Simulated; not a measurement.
# ScV2Ga4: one candidate structure, part 2 of 2

Aim: relax ScV2Ga4 from this start, structure listed in a database for this formula (I4/mmm, No. 139), and see where it ends.

DFT PBE, scalar-relativistic, plane waves, PAW.

## Step 3: Relaxing cell and atoms

input.yaml reads:

```yaml
crystal:
  lattice:
    - [-3.22716616, 3.22716616, 2.574415535]
    - [3.22716616, -3.22716616, 2.574415535]
    - [3.22716616, 3.22716616, -2.574415535]
  atoms:
    - { symbol: Sc, position: [0.0, 0.0, 0.0] }
    - { symbol: V, position: [0.75, 0.25, 0.5] }
    - { symbol: V, position: [0.25, 0.75, 0.5] }
    - { symbol: Ga, position: [0.30087195, 0.30087195, 0.6017439] }
    - { symbol: Ga, position: [0.69912805, 0.69912805, 0.3982561] }
    - { symbol: Ga, position: [0.30087195, 0.69912805, 0.0] }
    - { symbol: Ga, position: [0.69912805, 0.30087195, 0.0] }
basis:
  ecutwfc: 420
kpoints:
  mp_grid: { grid: [10, 10, 10] }
hamiltonian:
  xc: pbe
scf:
  occupations: { method: gaussian, width: 0.1 }
output:
  forces: true
  stress: true
  eigenvalues: true
relax:
  adjacent_minimum: "off"
  f_tol: 0.01
  max_steps: 80
  cell: { stress_tol: 0.05 }
```

Launch:

```sh
dft run input.yaml --threads 1 --pin off --max-ram 2560MiB --backend cpu --events-out ev --progress --plain --runs-dir out
```

Standard output:

```text
Warning: RAYON_NUM_THREADS=1 ignored (pool sized by the plan → 1); use --threads N
Engine: dft, aarch64-unknown-linux-gnu
Pseudopotentials: kind: paw
Pseudopotential: Sc, paw, valence charge 11, recommended cutoff 420 eV (normal), Sc.paw
Pseudopotential: V, paw, valence charge 13, recommended cutoff 420 eV (normal), V.paw
Pseudopotential: Ga, paw, valence charge 13, recommended cutoff 420 eV (normal), Ga.paw
Functional definition: PBE
  parameter kappa = 0.804
  parameter beta = 0.06672455060314922
  exchange = pbe_x(kappa = kappa, mu = beta*pi^2/3)
  correlation = pbe_c(beta = beta)
Crystal: 7 atoms, lattice volume = 107.246 Å³
Basis set: ecut = 420 eV, 2113 PW (Γ), exchange–correlation on 72×72×72 points (8 copies of the dense FFT grid, shifted against one another)
Bands: 54, of which v1, the nominal top of the filled ones, is band 45 counted from 1 (44 counted from 0)
Symmetry: 16 space group operations
Space group: I4/mmm (ITA 139), of the structure as read, at distance tolerance 4.8e-5 Å
k-points: 102 of 1000
Non-local potential: Sc, projectors of the file, l = 0: 3, l = 1: 2, l = 2: 3, l = 3: 1
Non-local potential: V, projectors of the file, l = 0: 3, l = 1: 2, l = 2: 3, l = 3: 1
Non-local potential: Ga, projectors of the file, l = 0: 2, l = 1: 2, l = 2: 3, l = 3: 1
PAW form: soft (Blöchl's): semilocal exchange-correlation on the pseudo side does not see the compensation charge
PAW one-centre angular grid: Sc, 590 points (default); XC on 64 Gauss nodes
PAW one-centre angular grid: V, 590 points (default); XC on 64 Gauss nodes
PAW one-centre angular grid: Ga, 590 points (default); XC on 64 Gauss nodes
Initial density: superposition of atomic densities (neutral atoms: chi_scale 0, normalization atom), corrected by the library's trained network
Initial wavefunctions: pseudopotential atomic-orbital guess
Functional: x = pbe(κ = 0.804, μ = 0.2195149727645171), c = pbe(β = 0.06672455060314922)
SCF iter   1: F=—  HF=-23095.552728 eV  |F-HF|=—  |Δ(HF+E_count)|=         —  Δρ=3.29e-3  dr2=5.26e-3  ethr=1.77e-3  ⟨swp⟩=5.9  Hψ=18381  notcnv=0
preconditioner: auto → Kerker (q_TF=auto, 2.645 Å⁻¹)  [metal: Δε(μ)=0.020 eV  Ē_g=13.591 eV  σ=0.100 eV  W_gap=0.11  n_scr=34 (ndim 8)  ℏωp=30.2 eV  f_vac=0.000  D(μ)=3.39/eV (n_scr^D=16)]
SCF iter   2: F=—  HF=-23095.552981 eV  |F-HF|=—  |Δ(HF+E_count)|=   2.53e-4  Δρ=1.71e-3  dr2=1.65e-3  ethr=5.92e-6  ⟨swp⟩=2.0  Hψ=7341  notcnv=0
SCF iter   3: F=—  HF=-23095.553091 eV  |F-HF|=—  |Δ(HF+E_count)|=   1.10e-4  Δρ=2.89e-4  dr2=6.92e-5  ethr=1.85e-6  ⟨swp⟩=2.0  Hψ=6036  notcnv=0
SCF iter   4: F=—  HF=-23095.553094 eV  |F-HF|=—  |Δ(HF+E_count)|=   3.01e-6  Δρ=7.42e-5  dr2=6.65e-6  ethr=7.77e-8  ⟨swp⟩=2.0  Hψ=6109  notcnv=0
SCF iter   5: F=—  HF=-23095.553094 eV  |F-HF|=—  |Δ(HF+E_count)|=   1.81e-7  Δρ=3.89e-5  dr2=1.19e-6  ethr=7.47e-9  ⟨swp⟩=2.0  Hψ=8564  notcnv=0
SCF iter   6: F=—  HF=-23095.553093 eV  |F-HF|=—  |Δ(HF+E_count)|=   9.71e-7  Δρ=1.30e-5  dr2=2.95e-7  ethr=1.33e-9  ⟨swp⟩=2.0  Hψ=8357  notcnv=0
SCF iter   7: F=-23095.553093 eV  HF=-23095.553093 eV  |F-HF|=1.03e-8  |Δ(HF+E_count)|=   8.33e-8  Δρ=4.75e-6  dr2=2.80e-8  ethr=1.12e-10  ⟨swp⟩=7.4  Hψ=21241  notcnv=0
SCF 1 converged in 7 iterations: F = -23095.553093 eV  dr2 = 2.80e-8
relax step   1: F+E_penalty+E_count = -23095.55309288 eV  Δ(F+E_penalty+E_count) = +0.000e0 eV  max|allowed force component| = 4.269e-2 eV/Å  Δτ_max = 0.0000 Å  P = +2.862 GPa  Ω = 107.246 Å³  (7 SCF iters, dr2 threshold 1.00e-7 eV, accepted)
Crystal: 7 atoms, lattice volume = 110.100 Å³
Basis set: ecut = 420 eV, 2145 PW (Γ), exchange–correlation on 72×72×72 points (8 copies of the dense FFT grid, shifted against one another)
Initial density: handed on by an earlier stage of this run
Initial wavefunctions: those handed on with the density
iter 1 solved again at ethr=1.84e-5 eV; its pass at ethr=3.10e-3 eV (dr2=1.64e-2 eV) is discarded
SCF iter   1: F=—  HF=-23095.577515 eV  |F-HF|=—  |Δ(HF+E_count)|=         —  Δρ=2.45e-3  dr2=1.65e-2  ethr=1.84e-5  ⟨swp⟩=1.0  Hψ=23487  notcnv=0
preconditioner: auto → Kerker (q_TF=auto, 2.633 Å⁻¹)  [metal: Δε(μ)=0.008 eV  Ē_g=13.557 eV  σ=0.100 eV  W_gap=0.04  n_scr=34 (ndim 8)  ℏωp=29.8 eV  f_vac=0.000  D(μ)=3.41/eV (n_scr^D=16)]
SCF iter   2: F=—  HF=-23095.575674 eV  |F-HF|=—  |Δ(HF+E_count)|=   1.84e-3  Δρ=1.26e-3  dr2=5.15e-3  ethr=1.84e-5  ⟨swp⟩=1.0  Hψ=5508  notcnv=0
SCF iter   3: F=—  HF=-23095.574833 eV  |F-HF|=—  |Δ(HF+E_count)|=   8.41e-4  Δρ=6.56e-4  dr2=7.35e-4  ethr=5.78e-6  ⟨swp⟩=2.0  Hψ=8257  notcnv=0
SCF iter   4: F=—  HF=-23095.574469 eV  |F-HF|=—  |Δ(HF+E_count)|=   3.64e-4  Δρ=1.71e-4  dr2=3.35e-5  ethr=8.26e-7  ⟨swp⟩=2.0  Hψ=8820  notcnv=0
SCF iter   5: F=—  HF=-23095.574487 eV  |F-HF|=—  |Δ(HF+E_count)|=   1.82e-5  Δρ=5.01e-5  dr2=3.30e-6  ethr=3.76e-8  ⟨swp⟩=2.0  Hψ=8805  notcnv=0
SCF iter   6: F=-23095.574486 eV  HF=-23095.574486 eV  |F-HF|=1.57e-7  |Δ(HF+E_count)|=   1.03e-6  Δρ=1.50e-5  dr2=3.45e-7  ethr=7.87e-10  ⟨swp⟩=5.9  Hψ=22190  notcnv=0
SCF 2 converged in 6 iterations: F = -23095.574486 eV  dr2 = 3.45e-7
relax step   2: F+E_penalty+E_count = -23095.57448611 eV  Δ(F+E_penalty+E_count) = -2.139e-2 eV  max|allowed force component| = 3.080e-2 eV/Å  Δτ_max = 0.0041 Å  P = -0.373 GPa  Ω = 110.100 Å³  energy of the carried Pulay correction = -1.091e-3 eV  (6 SCF iters, dr2 threshold 7.00e-7 eV, accepted)
Crystal: 7 atoms, lattice volume = 109.778 Å³
iter 1 solved again at ethr=4.37e-7 eV; its pass at ethr=3.10e-3 eV (dr2=3.89e-4 eV) is discarded
SCF iter   1: F=—  HF=-23095.575415 eV  |F-HF|=—  |Δ(HF+E_count)|=         —  Δρ=4.09e-4  dr2=3.93e-4  ethr=4.37e-7  ⟨swp⟩=2.0  Hψ=22208  notcnv=0
preconditioner: auto → Kerker (q_TF=auto, 2.635 Å⁻¹)  [metal: Δε(μ)=0.008 eV  Ē_g=13.505 eV  σ=0.100 eV  W_gap=0.04  n_scr=34 (ndim 8)  ℏωp=29.9 eV  f_vac=0.000  D(μ)=3.39/eV (n_scr^D=16)]
SCF iter   2: F=—  HF=-23095.575380 eV  |F-HF|=—  |Δ(HF+E_count)|=   3.48e-5  Δρ=2.20e-4  dr2=1.32e-4  ethr=4.37e-7  ⟨swp⟩=1.0  Hψ=5511  notcnv=0
SCF iter   3: F=—  HF=-23095.575357 eV  |F-HF|=—  |Δ(HF+E_count)|=   2.32e-5  Δρ=8.83e-5  dr2=1.45e-5  ethr=1.49e-7  ⟨swp⟩=2.2  Hψ=8662  notcnv=0
SCF iter   4: F=—  HF=-23095.575350 eV  |F-HF|=—  |Δ(HF+E_count)|=   6.74e-6  Δρ=3.35e-5  dr2=1.32e-6  ethr=1.63e-8  ⟨swp⟩=2.0  Hψ=8823  notcnv=0
iter 5 did not close the SCF: its close was put off for the readings that it lacked (scf_convergence_deferred on its scf_iter line)
SCF iter   5: F=-23095.575350 eV  HF=-23095.575350 eV  |F-HF|=1.14e-7  |Δ(HF+E_count)|=   2.50e-7  Δρ=1.00e-5  dr2=1.78e-7  ethr=1.48e-9  ⟨swp⟩=2.0  Hψ=8684  notcnv=0
SCF iter   6: F=-23095.575350 eV  HF=-23095.575350 eV  |F-HF|=6.78e-9  |Δ(HF+E_count)|=   5.03e-8  Δρ=3.07e-6  dr2=1.34e-8  ethr=2.00e-10  ⟨swp⟩=2.3  Hψ=16329  notcnv=0
SCF 3 converged in 6 iterations: F = -23095.575350 eV  dr2 = 1.34e-8
relax step   3: F+E_penalty+E_count = -23095.57535002 eV  Δ(F+E_penalty+E_count) = -8.639e-4 eV  max|allowed force component| = 4.948e-3 eV/Å  Δτ_max = 0.0032 Å  P = -0.010 GPa  Ω = 109.778 Å³  energy of the carried Pulay correction = -9.692e-4 eV  (6 SCF iters, dr2 threshold 6.17e-7 eV, accepted)
Crystal: 7 atoms, lattice volume = 109.766 Å³
Basis set: ecut = 420 eV, 2137 PW (Γ), exchange–correlation on 72×72×72 points (8 copies of the dense FFT grid, shifted against one another)
iter 1 solved again at ethr=5.55e-9 eV; its pass at ethr=3.10e-3 eV (dr2=4.94e-6 eV) is discarded
SCF iter   1: F=—  HF=-23095.575365 eV  |F-HF|=—  |Δ(HF+E_count)|=         —  Δρ=6.30e-5  dr2=5.43e-6  ethr=5.55e-9  ⟨swp⟩=2.0  Hψ=22381  notcnv=0
preconditioner: auto → Kerker (q_TF=auto, 2.635 Å⁻¹)  [metal: Δε(μ)=0.008 eV  Ē_g=13.513 eV  σ=0.100 eV  W_gap=0.05  n_scr=34 (ndim 8)  ℏωp=29.9 eV  f_vac=0.000  D(μ)=3.38/eV (n_scr^D=16)]
SCF iter   2: F=—  HF=-23095.575375 eV  |F-HF|=—  |Δ(HF+E_count)|=   9.20e-6  Δρ=3.40e-5  dr2=1.73e-6  ethr=5.55e-9  ⟨swp⟩=1.3  Hψ=5541  notcnv=0
SCF iter   3: F=—  HF=-23095.575374 eV  |F-HF|=—  |Δ(HF+E_count)|=   2.54e-7  Δρ=8.19e-6  dr2=1.26e-7  ethr=1.95e-9  ⟨swp⟩=2.4  Hψ=7739  notcnv=0
SCF iter   4: F=—  HF=-23095.575374 eV  |F-HF|=—  |Δ(HF+E_count)|=   3.50e-8  Δρ=3.45e-6  dr2=1.38e-8  ethr=1.42e-10  ⟨swp⟩=2.0  Hψ=8827  notcnv=0
iter 5 did not close the SCF: its close was put off for the readings that it lacked (scf_convergence_deferred on its scf_iter line)
SCF iter   5: F=-23095.575374 eV  HF=-23095.575374 eV  |F-HF|=1.99e-9  |Δ(HF+E_count)|=   8.49e-9  Δρ=1.51e-6  dr2=3.27e-9  ethr=1.55e-11  ⟨swp⟩=2.0  Hψ=8483  notcnv=0
SCF iter   6: F=-23095.575374 eV  HF=-23095.575374 eV  |F-HF|=1.35e-10  |Δ(HF+E_count)|=  5.17e-10  Δρ=3.85e-7  dr2=2.37e-10  ethr=3.68e-12  ⟨swp⟩=2.0  Hψ=16107  notcnv=0
SCF 4 converged in 6 iterations: F = -23095.575374 eV  dr2 = 2.37e-10
relax step   4: F+E_penalty+E_count = -23095.57537425 eV  Δ(F+E_penalty+E_count) = -2.423e-5 eV  max|allowed force component| = 4.264e-4 eV/Å  Δτ_max = 0.0006 Å  P = +0.005 GPa  Ω = 109.766 Å³  energy of the carried Pulay correction = -9.646e-4 eV  (6 SCF iters, dr2 threshold 1.30e-8 eV, accepted)
Initial wavefunctions: pseudopotential atomic-orbital guess (no wavefunctions were taken with the density)
iter 1 solved again at ethr=3.07e-8 eV; its pass at ethr=3.10e-3 eV (dr2=2.73e-5 eV) is discarded
SCF iter   1: F=—  HF=-23095.575651 eV  |F-HF|=—  |Δ(HF+E_count)|=         —  Δρ=4.42e-4  dr2=4.70e-6  ethr=3.07e-8  ⟨swp⟩=3.0  Hψ=31517  notcnv=0
SCF iter   2: F=—  HF=-23095.576162 eV  |F-HF|=—  |Δ(HF+E_count)|=   5.11e-4  Δρ=2.26e-4  dr2=1.54e-6  ethr=5.28e-9  ⟨swp⟩=2.2  Hψ=7509  notcnv=0
SCF iter   3: F=—  HF=-23095.576331 eV  |F-HF|=—  |Δ(HF+E_count)|=   1.69e-4  Δρ=2.87e-5  dr2=4.47e-8  ethr=1.72e-9  ⟨swp⟩=2.0  Hψ=8067  notcnv=0
SCF iter   4: F=—  HF=-23095.576333 eV  |F-HF|=—  |Δ(HF+E_count)|=   2.48e-6  Δρ=4.22e-6  dr2=5.39e-9  ethr=5.03e-11  ⟨swp⟩=2.0  Hψ=8832  notcnv=0
SCF iter   5: F=—  HF=-23095.576333 eV  |F-HF|=—  |Δ(HF+E_count)|=   4.12e-8  Δρ=6.37e-7  dr2=3.53e-10  ethr=6.06e-12  ⟨swp⟩=2.1  Hψ=8255  notcnv=0
SCF iter   6: F=-23095.576333 eV  HF=-23095.576333 eV  |F-HF|=7.28e-11  |Δ(HF+E_count)|=  2.47e-10  Δρ=2.29e-7  dr2=2.53e-11  ethr=1.00e-12  ⟨swp⟩=4.1  Hψ=18766  notcnv=0
SCF 5 converged in 6 iterations: F = -23095.576333 eV  dr2 = 2.53e-11
relax step   5: F+E_penalty+E_count = -23095.57633324 eV  Δ(F+E_penalty+E_count) = -9.590e-4 eV  max|allowed force component| = 3.850e-4 eV/Å  Δτ_max = 0.0000 Å  P = +0.005 GPa  Ω = 109.766 Å³  stress off target by 5.43e-3 GPa  SCF on the basis re-selected at this cell (its energy is not comparable with the rows above)  (6 SCF iters)
basis re-selected at this cell: Δ(F+E_penalty+E_count) = -9.590e-4 eV, ΔP = -0.000 GPa vs the last step (what re-selecting the basis moved, of the pressure what is left beyond the Pulay correction that the steps carried, after the strain that the cell walked since its last selection, with what the two solves' SCF thresholds leave and, on support functions, any second-order correction that the steps lacked; it is no measure of the basis error at this ecutwfc). This SCF's stress stands 5.43e-3 GPa from its target on what of the cell is left free (relax.cell.stress_tol is 5.00e-2 GPa) and its largest allowed force component is 3.85e-4 eV/Å (relax.f_tol is 1.00e-2 eV/Å): within both
SCF converged after 6 iterations
Free energy (F): -23095.576333 eV
Harris-Foulkes:  -23095.576333 eV  (|F-HF|=7.28e-11)
Internal energy: -23095.559425 eV  (E = F + TS)
E sigma→0 (E₀):  -23095.567879 eV
Entropy (-TS):   -0.016908 eV (-2.415 meV/atom)
Fermi energy:    13.171836 eV
--- Per-component energies (eV) ---
  E_band       = -471.627136
  E_kinetic    = 1401.340601
  E_local      = -9536.201030  (includes V_loc(G=0)·N_el)
  E_nonlocal   = 1683.999807
  E_hartree    = 4411.002183
  E_xc         = -646.496776
  E_vxc        = -698.450387  (∫ρ·V_xc dr)
  E_paw        = -11129.322273  (= ΣΔE_a)
  E_vpaw       = -2144.320541  (= ΣTr[D̂ρ^β])
  E_aug_tail   = 0.000081  (compensation charges beyond the density's cutoff)
  E_ewald      = -9279.882018
  E_smearing   = -0.016908  (= −TS)
  E_closure    = -0.000000  (closes the sum)
  Σ components = -23095.576333   (vs F -23095.576333, Δ=0.00e0)
--- Forces (eV/Å), atoms counted from 1 ---
  atom   1  Sc     0.00000000     0.00000000     0.00000000
  atom   2  V      0.00000000     0.00000000     0.00000000
  atom   3  V      0.00000000     0.00000000     0.00000000
  atom   4  Ga    -0.00038504    -0.00038504     0.00000000
  atom   5  Ga     0.00038504     0.00038504    -0.00000000
  atom   6  Ga     0.00038504    -0.00038504     0.00000000
  atom   7  Ga    -0.00038504     0.00038504    -0.00000000
  max |Σ_I F_I| component: 3.90e-17 eV/Å
--- Stress (GPa, compression-positive) ---
        0.004182       0.000000       0.000000
        0.000000       0.004182       0.000000
       -0.000000      -0.000000       0.005434
  P = ⅓ Tr σ = 0.0046 GPa (0.046 kbar)
--- Band table (eV; the first three rows and the last of 102) ---
  k-point 0: bands = ["-50.8439", "-50.7619", "-36.2877", "-24.8933", "-24.7401", "-24.7401", "-24.6686", "-24.6686", "-24.2955", "-14.9906", "-14.9181", "-14.9181", "-1.6304", "-1.6037", "-1.5707", "-1.5673", "-1.5060", "-1.5003", "-1.5003", "-1.4437", "-1.4281", "-1.4281", "-1.3958", "-1.3958", "-1.3794", "-1.3131", "-1.2788", "-1.2788", "-1.2694", "-1.1914", "-1.1914", "-1.1413", "2.6176", "7.0433", "8.4683", "8.4683", "10.5123", "10.7989", "10.7989", "11.1670", "11.1670", "11.5905", "11.8635", "12.6798", "12.6842", "13.8186", "14.0178", "14.7906", "15.0401", "15.0401", "15.5924", "15.5924", "16.3116", "16.5217"]
  k-point 1: bands = ["-50.8439", "-50.7619", "-36.2876", "-24.8933", "-24.7403", "-24.7401", "-24.6686", "-24.6685", "-24.2955", "-14.9906", "-14.9184", "-14.9181", "-1.6270", "-1.6018", "-1.5684", "-1.5630", "-1.5067", "-1.5047", "-1.4991", "-1.4358", "-1.4332", "-1.4283", "-1.3971", "-1.3954", "-1.3775", "-1.3162", "-1.2777", "-1.2767", "-1.2695", "-1.1954", "-1.1927", "-1.1447", "2.6909", "6.8604", "8.4280", "8.4999", "10.6634", "10.6800", "10.8015", "11.1498", "11.1694", "11.5459", "11.8886", "12.6487", "12.7057", "13.8315", "14.2181", "14.6620", "15.0283", "15.0421", "15.5092", "15.5290", "16.2640", "16.5030"]
  k-point 2: bands = ["-50.8439", "-50.7619", "-36.2876", "-24.8935", "-24.7410", "-24.7400", "-24.6686", "-24.6684", "-24.2955", "-14.9906", "-14.9191", "-14.9181", "-1.6180", "-1.5965", "-1.5635", "-1.5510", "-1.5193", "-1.5009", "-1.4958", "-1.4448", "-1.4292", "-1.4204", "-1.3963", "-1.3944", "-1.3757", "-1.3233", "-1.2743", "-1.2726", "-1.2722", "-1.2057", "-1.1962", "-1.1537", "2.9083", "6.3681", "8.4290", "8.5895", "10.3664", "10.6147", "10.8091", "11.1133", "11.4933", "11.5605", "11.8958", "12.5446", "12.7742", "13.8215", "14.3590", "14.7289", "14.9988", "15.0473", "15.4601", "15.4682", "15.9238", "16.7061"]
  k-point 101: bands = ["-50.8438", "-50.7619", "-36.2876", "-24.8945", "-24.7426", "-24.7426", "-24.6682", "-24.6682", "-24.2957", "-14.9909", "-14.9205", "-14.9205", "-1.6070", "-1.5779", "-1.5779", "-1.5777", "-1.5028", "-1.5028", "-1.4840", "-1.3997", "-1.3785", "-1.3785", "-1.3672", "-1.3543", "-1.3522", "-1.3522", "-1.3492", "-1.3492", "-1.3125", "-1.2186", "-1.1581", "-1.1492", "5.5930", "5.5930", "5.7334", "7.7906", "8.8736", "9.8310", "10.9517", "10.9517", "11.5316", "12.1603", "12.4074", "12.4714", "13.7968", "14.0507", "14.1538", "14.1538", "14.9179", "14.9179", "15.8141", "16.0241", "16.1630", "16.4539"]
--- Relaxed structure (4 steps of the walk, 4 accepted, 1 SCFs on fresh bases) ---
  F+E_penalty+E_count = -23095.57633324 eV   max|allowed force component| = 3.850e-4 eV/Å   (the final SCF, on the basis selected at the relaxed cell)
  cell:  # Å, volume = 109.7658 Å³
    - [-3.2488188309059574, 3.2488188309059574, 2.5998966411353237]
    - [3.2488188309059574, -3.2488188309059574, 2.5998966411353237]
    - [3.2488188309059574, 3.2488188309059574, -2.5998966411353237]
  atoms:
    - { symbol: Sc, position: [-1.0798748442558335e-20, 4.7994437522482525e-21, -5.99930469031006e-21] }
    - { symbol: V, position: [0.75, 0.24999999999999992, 0.5000000000000001] }
    - { symbol: V, position: [0.24999999999999992, 0.75, 0.5000000000000001] }
    - { symbol: Ga, position: [0.30001808566027405, 0.30001808566027405, 0.6000361713205481] }
    - { symbol: Ga, position: [0.6999819143397258, 0.6999819143397258, 0.39996382867945185] }
    - { symbol: Ga, position: [0.300018085660274, 0.6999819143397258, 0.0] }
    - { symbol: Ga, position: [0.6999819143397258, 0.300018085660274, 0.0] }
```

It took 3 min on 1 thread of Arm Neoverse V2, shared host; peak memory 0.72 GiB.

Step by step:

| step | E - E(step 1) (eV/cell) | largest force component (eV/Å) | pressure (GPa) | volume (Å³) |
| --- | --- | --- | --- | --- |
| 1 | 0.0000 | 0.0427 | 2.86 | 107.25 |
| 2 | -0.0214 | 0.0308 | -0.37 | 110.10 |
| 3 | -0.0223 | 0.0049 | -0.01 | 109.78 |
| 4 | -0.0223 | 0.0004 | 0.00 | 109.77 |
| 5 | -0.0232 | 0.0004 | 0.00 | 109.77 |

Step 1 is the start. Step 5 repeats the geometry before it on a plane-wave basis chosen anew for that cell, so its energy need not be comparable with the rows above.

Lengths and angles in the start's conventional setting:

|  | before | after | change |
| --- | --- | --- | --- |
| a (Å) | 6.454 | 6.498 | +0.7 % |
| b (Å) | 6.454 | 6.498 | +0.7 % |
| c (Å) | 5.149 | 5.200 | +1.0 % |
| volume (Å³/atom) | 15.32 | 15.68 | +2.3 % |
| shortest distance (Å) | 2.570 | 2.599 | +1.1 % |
| space group (0.01 Å) | I4/mmm | I4/mmm | same |

Forces and stress were held to the start's 16 operations: a distortion of lower symmetry was not tested.

## Step 4: Results

The summary covers parts 1 to 2. Changes of volume or cell count from the first structure of part 1.

Formation energies count from the elements, computed with the same settings in runs not shown here.

```
                          quantity                                                                      value
               cell (conventional)  a = 6.498 Å, b = 6.498 Å, c = 5.200 Å, α = 90.00°, β = 90.00°, γ = 90.00°
                       space group                                                           I4/mmm (No. 139)
                            volume                                                              15.68 Å³/atom
                   gap on the mesh                                                               none (metal)
formation energy from the elements                                                             -0.408 eV/atom
```

**Reading.** The space group stayed I4/mmm, and from the first guess the volume went from 15.32 to 15.68 Å³/atom. With -0.41 eV/atom it lies under the elements, which doesn't yet make it stable against other compounds of them.
